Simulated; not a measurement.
# LaNi2As2: from the listed structure to its properties, part 3 of 3

The task, for LaNi2As2: find the equilibrium cell and see whether it has a gap, which orbitals make up the states near it and how charge is shared.

DFT LDA, scalar-relativistic, plane waves, PAW. The steps go on from the part before.

### 4 Bands, states and charges

Contents of input.yaml:

```yaml
crystal:
  lattice:
    - [-2.0320636614, 2.0320636614, 4.9317917133]
    - [2.0320636614, -2.0320636614, 4.9317917133]
    - [2.0320636614, 2.0320636614, -4.9317917133]
  atoms:
    - { symbol: La, position: [0.0, 0.0, 0.0] }
    - { symbol: Ni, position: [0.25, 0.75, 0.5] }
    - { symbol: Ni, position: [0.75, 0.25, 0.5] }
    - { symbol: As, position: [0.6349962537, 0.6349962537, 0.0] }
    - { symbol: As, position: [0.3650037463, 0.3650037463, 0.0] }
basis:
  ecutwfc: 420
kpoints:
  mp_grid: { grid: [12, 12, 12] }
  band_path:
    path:
      - [[0.0, 0.0, 0.0], [0.0, 0.0, 0.5], [0.25, 0.25, 0.25], [0.0, 0.5, 0.0], [0.0, 0.0, 0.0], [0.5, 0.5, -0.5], [0.29244291, 0.70755709, -0.29244291]]
      - [[-0.29244291, 0.29244291, 0.29244291], [0.0, 0.0, 0.0]]
      - [[0.0, 0.0, 0.5], [-0.08488582, 0.08488582, 0.5]]
      - [[0.5, 0.5, -0.08488582], [0.5, 0.5, -0.5]]
    npoints: 14
hamiltonian:
  xc: lda
scf:
  occupations: { method: gaussian, width: 0.1 }
  n_extra_bands: 12
output:
  forces: true
  stress: true
  eigenvalues: true
  populations: true
  dos: { projected: true, de: 0.02, nscf_kmesh: { grid: [18, 18, 18] } }
  bader: true
  write_density: true
  write_potential: true
  elf: true
  volumetric_format: npy
```

Run with:

```bash
dft run input.yaml --threads 2 --pin off --max-ram 5120MiB --backend cpu --events-out ev --progress --plain --runs-dir out
```

Log:

```text
Warning: RAYON_NUM_THREADS=2 ignored (pool sized by the plan → 2); use --threads N
La: projections on atomic orbitals take those of the free atom [Kr 4d10] 4f0 5s2 5p6 5d1 6s2, of charge +0.00 (hamiltonian.pseudopotentials.projection_atoms); the dataset's partial waves leave at most 1.9e-5 of an orbital's norm unspanned inside its sphere
scf.n_extra_bands = 12 over 39 filled bands (N_el = 77.0): the run solves 51 bands
Engine: dft, x86_64-unknown-linux-gnu
Pseudopotentials: kind: paw
Pseudopotential: La, paw, valence charge 11, recommended cutoff 420 eV (normal), La.paw
Pseudopotential: Ni, paw, valence charge 18, recommended cutoff 420 eV (normal), Ni.paw
Pseudopotential: As, paw, valence charge 15, recommended cutoff 420 eV (normal), As.paw
Functional definition: SPW92
  exchange = slater_x
  correlation = pw_c
Crystal: 5 atoms, lattice volume = 81.459 Å³
Basis set: ecut = 420 eV, 1637 PW (Γ)
Bands: 51, of which v1, the nominal top of the filled ones, is band 39 counted from 1 (38 counted from 0)
Symmetry: 16 space group operations
Space group: I4/mmm (ITA 139), of the structure as read, at distance tolerance 4.3e-5 Å
k-points: 163 of 1728
Non-local potential: La, projectors of the file, l = 0: 3, l = 1: 2, l = 2: 2, l = 3: 3
Non-local potential: Ni, projectors of the file, l = 0: 3, l = 1: 2, l = 2: 3, l = 3: 1
Non-local potential: As, projectors of the file, l = 0: 2, l = 1: 2, l = 2: 3, l = 3: 1
PAW form: soft (Blöchl's): semilocal exchange-correlation on the pseudo side does not see the compensation charge
PAW frozen core: La, regenerated for the run's functional, and the local potential with it (the file was generated under x = pbe(κ = 0.804, μ = 0.2195149727645171), c = pbe(β = 0.06672455060314922))
PAW frozen core: Ni, regenerated for the run's functional, and the local potential with it (the file was generated under x = pbe(κ = 0.804, μ = 0.2195149727645171), c = pbe(β = 0.06672455060314922))
PAW frozen core: As, regenerated for the run's functional, and the local potential with it (the file was generated under x = pbe(κ = 0.804, μ = 0.2195149727645171), c = pbe(β = 0.06672455060314922))
PAW one-centre angular grid: La, 590 points (default); XC on 64 Gauss nodes
PAW one-centre angular grid: Ni, 590 points (default); XC on 64 Gauss nodes
PAW one-centre angular grid: As, 590 points (default); XC on 64 Gauss nodes
Initial density: superposition of atomic densities (neutral atoms: chi_scale 0, normalization atom), corrected by the library's trained network
Initial wavefunctions: pseudopotential atomic-orbital guess
Functional: x = slater, c = lda
SCF iter   1: F=—  HF=-27174.753471 eV  |F-HF|=—  |Δ(HF+E_count)|=         —  Δρ=9.63e-3  dr2=3.57e-2  ethr=1.77e-3  ⟨swp⟩=5.7  Hψ=29122  notcnv=0
preconditioner: auto → Kerker (q_TF=auto, 2.703 Å⁻¹)  [metal: Δε(μ)=0.014 eV  Ē_g=8.333 eV  σ=0.100 eV  W_gap=0.08  n_scr=32 (ndim 8)  ℏωp=25.7 eV  f_vac=0.000  D(μ)=1.75/eV (n_scr^D=10)]
SCF iter   2: F=—  HF=-27174.743537 eV  |F-HF|=—  |Δ(HF+E_count)|=   9.93e-3  Δρ=3.41e-3  dr2=1.22e-2  ethr=4.64e-5  ⟨swp⟩=2.0  Hψ=17215  notcnv=0  defer=299
SCF iter   3: F=—  HF=-27174.741153 eV  |F-HF|=—  |Δ(HF+E_count)|=   2.38e-3  Δρ=1.52e-3  dr2=3.65e-3  ethr=1.59e-5  ⟨swp⟩=2.0  Hψ=9071  notcnv=0  defer=299
SCF iter   4: F=—  HF=-27174.740255 eV  |F-HF|=—  |Δ(HF+E_count)|=   8.99e-4  Δρ=2.76e-4  dr2=8.41e-5  ethr=4.74e-6  ⟨swp⟩=2.0  Hψ=10936  notcnv=0  defer=299
SCF iter   5: F=—  HF=-27174.740240 eV  |F-HF|=—  |Δ(HF+E_count)|=   1.51e-5  Δρ=7.49e-5  dr2=8.03e-6  ethr=1.09e-7  ⟨swp⟩=2.0  Hψ=13155  notcnv=0  defer=314
SCF iter   6: F=—  HF=-27174.740235 eV  |F-HF|=—  |Δ(HF+E_count)|=   4.36e-6  Δρ=3.11e-5  dr2=1.35e-6  ethr=1.04e-8  ⟨swp⟩=2.0  Hψ=13110  notcnv=0  defer=318
SCF iter   7: F=—  HF=-27174.740235 eV  |F-HF|=—  |Δ(HF+E_count)|=   5.23e-7  Δρ=1.28e-5  dr2=1.32e-7  ethr=1.75e-9  ⟨swp⟩=2.0  Hψ=12836  notcnv=0  defer=318
SCF iter   8: F=-27174.740235 eV  HF=-27174.740235 eV  |F-HF|=1.16e-9  |Δ(HF+E_count)|=   3.10e-8  Δρ=2.75e-6  dr2=5.40e-9  ethr=1.30e-10  ⟨swp⟩=13.2  Hψ=54516  notcnv=0
SCF 1 converged in 8 iterations: F = -27174.740235 eV  dr2 = 5.40e-9
NSCF: frozen V_eff on 130 k-points
NSCF: frozen V_eff on 480 k-points
SCF converged after 8 iterations
Free energy (F): -27174.740235 eV
Harris-Foulkes:  -27174.740235 eV  (|F-HF|=1.16e-9)
Internal energy: -27174.731549 eV  (E = F + TS)
E sigma→0 (E₀):  -27174.735892 eV
Entropy (-TS):   -0.008686 eV (-1.737 meV/atom)
Fermi energy:    15.910598 eV
--- Per-component energies (eV) ---
  E_band       = -955.589073
  E_kinetic    = 980.792367
  E_local      = -12605.411781  (includes V_loc(G=0)·N_el)
  E_nonlocal   = 58.731746
  E_hartree    = 5914.820734
  E_xc         = -470.774362
  E_vxc        = -532.673168  (∫ρ·V_xc dr)
  E_paw        = -11890.194712  (= ΣΔE_a)
  E_vpaw       = -686.670692  (= ΣTr[D̂ρ^β])
  E_aug_tail   = 0.000880  (compensation charges beyond the density's cutoff)
  E_ewald      = -9168.037839
  E_core_change = 5.341417  (= ΣΔE_core)
  E_smearing   = -0.008686  (= −TS)
  E_closure    = 0.000000  (closes the sum)
  Σ components = -27174.740235   (vs F -27174.740235, Δ=0.00e0)
--- Forces (eV/Å), atoms counted from 1 ---
  atom   1  La    -0.00000000     0.00000000     0.00000000
  atom   2  Ni     0.00000000    -0.00000000    -0.00000000
  atom   3  Ni     0.00000000    -0.00000000     0.00000000
  atom   4  As    -0.00000000     0.00000000    -0.00182954
  atom   5  As     0.00000000    -0.00000000     0.00182954
  max |Σ_I F_I| component: 4.94e-17 eV/Å
--- Stress (GPa, compression-positive) ---
        0.020547      -0.000000      -0.000000
       -0.000000       0.020547      -0.000000
       -0.000000      -0.000000      -0.041696
  P = ⅓ Tr σ = -0.0002 GPa (-0.002 kbar)
--- Band table (eV; the first three rows and the last of 163) ---
  k-point 0: bands = ["-86.5249", "-86.5216", "-47.4209", "-47.4165", "-47.3708", "-47.3708", "-47.3481", "-47.3481", "-20.2255", "-20.1897", "-20.1897", "-20.1736", "-20.1736", "-20.1704", "-20.1109", "-20.1106", "-20.1029", "-20.0983", "-16.4469", "-0.3533", "-0.0973", "-0.0973", "2.2899", "5.3375", "9.1164", "11.9614", "11.9614", "12.1864", "12.1864", "12.8613", "12.9393", "13.9048", "14.1174", "14.2100", "14.2100", "14.3295", "14.8859", "14.9747", "16.3594", "16.3594", "17.4779", "18.2057", "18.3000", "18.3819", "18.3819", "18.8468", "18.8468", "18.9675", "19.3753", "19.4400", "19.8895"]
  k-point 1: bands = ["-86.5248", "-86.5217", "-47.4207", "-47.4166", "-47.3710", "-47.3691", "-47.3498", "-47.3480", "-20.2255", "-20.1900", "-20.1897", "-20.1737", "-20.1734", "-20.1703", "-20.1108", "-20.1104", "-20.1029", "-20.0984", "-16.4422", "-0.3395", "-0.1976", "-0.1265", "2.4762", "5.2841", "9.2303", "11.6818", "11.8800", "11.9803", "12.2678", "12.9287", "13.0286", "13.8914", "14.1043", "14.1775", "14.1862", "14.2577", "14.8806", "15.0389", "15.9463", "16.6213", "17.6844", "18.2020", "18.3081", "18.3638", "18.3659", "18.5271", "18.8988", "19.0760", "19.2150", "20.1424", "20.2124"]
  k-point 2: bands = ["-86.5245", "-86.5220", "-47.4203", "-47.4170", "-47.3714", "-47.3646", "-47.3544", "-47.3476", "-20.2255", "-20.1909", "-20.1899", "-20.1740", "-20.1732", "-20.1701", "-20.1106", "-20.1099", "-20.1028", "-20.0987", "-16.4296", "-0.3919", "-0.3044", "-0.2053", "2.8921", "5.1650", "9.4434", "11.1819", "11.2093", "12.0418", "12.4326", "13.0467", "13.2286", "13.8758", "14.0308", "14.0916", "14.0987", "14.1343", "14.9091", "15.1170", "15.4690", "17.2102", "18.0374", "18.1398", "18.3029", "18.3032", "18.3070", "18.4059", "18.6447", "19.1107", "19.2473", "20.1607", "20.2860"]
  k-point 162: bands = ["-86.5249", "-86.5216", "-47.4209", "-47.4164", "-47.3708", "-47.3708", "-47.3481", "-47.3481", "-20.2267", "-20.1918", "-20.1918", "-20.1713", "-20.1713", "-20.1692", "-20.1125", "-20.1089", "-20.1009", "-20.1003", "-16.4434", "-0.6516", "-0.1014", "-0.1014", "3.4239", "4.0369", "10.5424", "11.8209", "11.8209", "12.1376", "12.1376", "12.5537", "12.8870", "13.0724", "14.3377", "14.6052", "14.6052", "14.9746", "15.5007", "15.9422", "16.3439", "17.6741", "17.7661", "17.7661", "17.9281", "17.9281", "18.1005", "18.2537", "18.5883", "18.5909", "18.5909", "18.8100", "19.7262"]
--- Löwdin populations: 5 sites ---
  site symbol       q [e]
     0     La     11.0878
     1     Ni     17.5036
     2     Ni     17.5036
     3     As     15.2161
     4     As     15.2161
  spilling = 0.006141 (of n_electrons = 77.000000)
--- Bader charges: 5 sites ---
  site symbol  charge [e]  shift [e]
     0     La      1.3770     0.0000
     1     Ni     -0.1719     0.0016
     2     Ni     -0.1719     0.0016
     3     As     -0.5166     0.0016
     4     As     -0.5166     0.0016
  estimated error of the sums over rays = 9.6e-4 e
```

Run time: 2.2 min. Hardware: 2 threads of AMD EPYC (Zen 3), shared host; peak memory 1.3 GiB.

Per atom:

```csv
atom,Löwdin electrons,Bader charge (e),Bader volume (Å³)
La1,11.09,+1.38,20.5
Ni2,17.50,-0.17,12.6
Ni3,17.50,-0.17,12.6
As4,15.22,-0.52,17.9
As5,15.22,-0.52,17.9
```

The Löwdin counts miss 0.47 of the 77 electrons, which the atomic orbitals do not span, so they are no charges.

From bands.tsv, the levels nearest the Fermi level at the path's corners, in eV from the Fermi level:

| point | band 35 | band 36 | band 37 | band 38 | band 39 | band 40 | band 41 | band 42 |
| --- | --- | --- | --- | --- | --- | --- | --- | --- |
| Γ | -1.70 | -1.58 | -1.02 | -0.94 | 0.45 | 0.45 | 1.57 | 2.29 |
| X | -1.77 | -1.76 | -1.24 | -0.78 | -0.77 | 0.20 | 2.02 | 2.18 |
| P | -1.76 | -1.56 | -1.56 | -0.78 | -0.78 | -0.02 | 2.11 | 2.11 |
| N | -1.97 | -1.70 | -0.71 | 0.13 | 0.37 | 0.64 | 1.80 | 1.99 |
| Γ | -1.70 | -1.58 | -1.02 | -0.94 | 0.45 | 0.45 | 1.57 | 2.29 |
| M | -1.30 | -0.94 | -0.41 | 0.03 | 0.43 | 1.76 | 1.86 | 1.86 |
| S | -2.05 | -0.92 | -0.69 | -0.65 | 0.82 | 1.50 | 1.52 | 1.83 |
| S0 | -2.05 | -0.92 | -0.69 | -0.65 | 0.82 | 1.50 | 1.52 | 1.83 |
| Γ | -1.70 | -1.58 | -1.02 | -0.94 | 0.45 | 0.45 | 1.57 | 2.29 |
| X | -1.77 | -1.76 | -1.24 | -0.78 | -0.77 | 0.20 | 2.02 | 2.18 |
| R | -1.77 | -1.45 | -1.30 | -0.79 | -0.78 | 0.32 | 2.01 | 2.14 |
| G | -1.77 | -1.45 | -1.30 | -0.79 | -0.78 | 0.32 | 2.01 | 2.14 |
| M | -1.30 | -0.94 | -0.41 | 0.03 | 0.43 | 1.76 | 1.86 | 1.86 |

Counts of states by energy window (eV from the Fermi level), total and by projection:

```
from  to  total  La 5d  La 4f  Ni 3d  As 4p
  -6  -5   2.03   0.15   0.01   0.30   1.14
  -5  -4   3.86   0.28   0.02   1.19   2.04
  -4  -3   4.37   0.34   0.04   2.11   1.69
  -3  -2   7.26   0.32   0.03   6.28   0.31
  -2  -1   5.64   0.31   0.05   4.74   0.29
  -1   0   4.71   0.62   0.09   3.06   0.67
   0   1   2.23   0.44   0.22   0.67   0.66
   1   2   2.90   0.52   1.41   0.30   0.34
   2   3  13.20   1.14  10.76   0.38   0.36
```

The solved bands begin to run out at 3.2 eV, so nothing above is shown.

A further 49 or so states lie below the table's range.

The maps below are laid out on this run's own conventional cell (a, b, c = 4.064, 4.064, 9.864 Å).

Density in a lattice plane of the grid's cell (edges 4.06 and 9.86 Å, at 0.000 of the third edge), which holds La and Ni and As.

Ten even steps from ' ' (0.07 e/Å³) to '@' (54.22 e/Å³):
```
                    
                    
                    
          ..        
        ::@@::      
          ..        
++..              ..
::                  
                    
                    
                    
::                  
++..              ..
          ..        
        ::@@::      
          ..        
                    
                    
                    
                    
```
Columns run along the first of these edges and rows up along the second, over one cell in 10 and 20 even steps from the bottom left corner. Atoms in the plane (fractional): La at (0.00, 0.00), Ni at (0.50, 0.25), Ni at (0.50, 0.75), As at (0.00, 0.64), As at (0.00, 0.36).

ELF in the same plane.

Ten even steps from ' ' (0.02) to '@' (0.84):
```
**@@@@--......--@@@@
@@%%--..::--::..--%%
......::::::::::....
..::::::--==--::::::
++++--::==%%==::--++
++****::--==--::****
::--##++::::::++##--
::==####==--==####==
******==::..::==****
**++==::..  ..::==++
******==::..::==****
::==####==--==####==
::--##++::::::++##--
++****::--==--::****
++++--::==%%==::--++
..::::::--==--::::::
......::::::::::....
@@%%--..::--::..--%%
**@@@@--......--@@@@
  ==@@++      ++@@==
```
Columns run along the first of these edges and rows up along the second, over one cell in 10 and 20 even steps from the bottom left corner. Atoms in the plane (fractional): La at (0.00, 0.00), Ni at (0.50, 0.25), Ni at (0.50, 0.75), As at (0.00, 0.64), As at (0.00, 0.36).

Both are smooth fields of the valence electrons: close to the nuclei they are not physical.

Outside the cores ELF peaks at 0.66 beside As, off the lines to its neighbours, 0.9 Å from As.

### 5 Outcome

What follows sums up all 3 parts. Changes of volume or cell count from the first structure of part 1.

| quantity | value |
| --- | --- |
| relaxed cell (conventional) | a = 4.064 Å, b = 4.064 Å, c = 9.864 Å, α = 90.00°, β = 90.00°, γ = 90.00° |
| space group (0.01 Å) | I4/mmm (No. 139) |
| volume | 16.29 Å³/atom |
| gap | none (metal) |
| states at the Fermi level | 1.98 per eV per cell |
| Bader charges | La +1.38, Ni -0.17, As -0.52 e |

**Reading.** Relaxation lowered the volume by 3.9 %. Against the measured lattice constant c of LaNi2As2, 9.93 Å (quoted in “Conventional type-II superconductivity in locally non-centrosymmetric LaRh2As2 single crystals”, 2022, arxiv:2204.07740), the calculated 9.864 Å is off by -0.7 %. That is the cell relaxed with LDA, without thermal expansion or zero-point motion. There is no gap at this level. Of the projected weight within 0.25 eV of the Fermi level, the largest part is Ni 3d (44 %) and As 4p (25 %). Bader charges reach 1.4 e, so charge transfer in this metal is strong. These runs have no spin-orbit coupling; with La it would split and shift bands. Spin polarisation is off in the runs that give these values; a magnetic solution could lie lower.
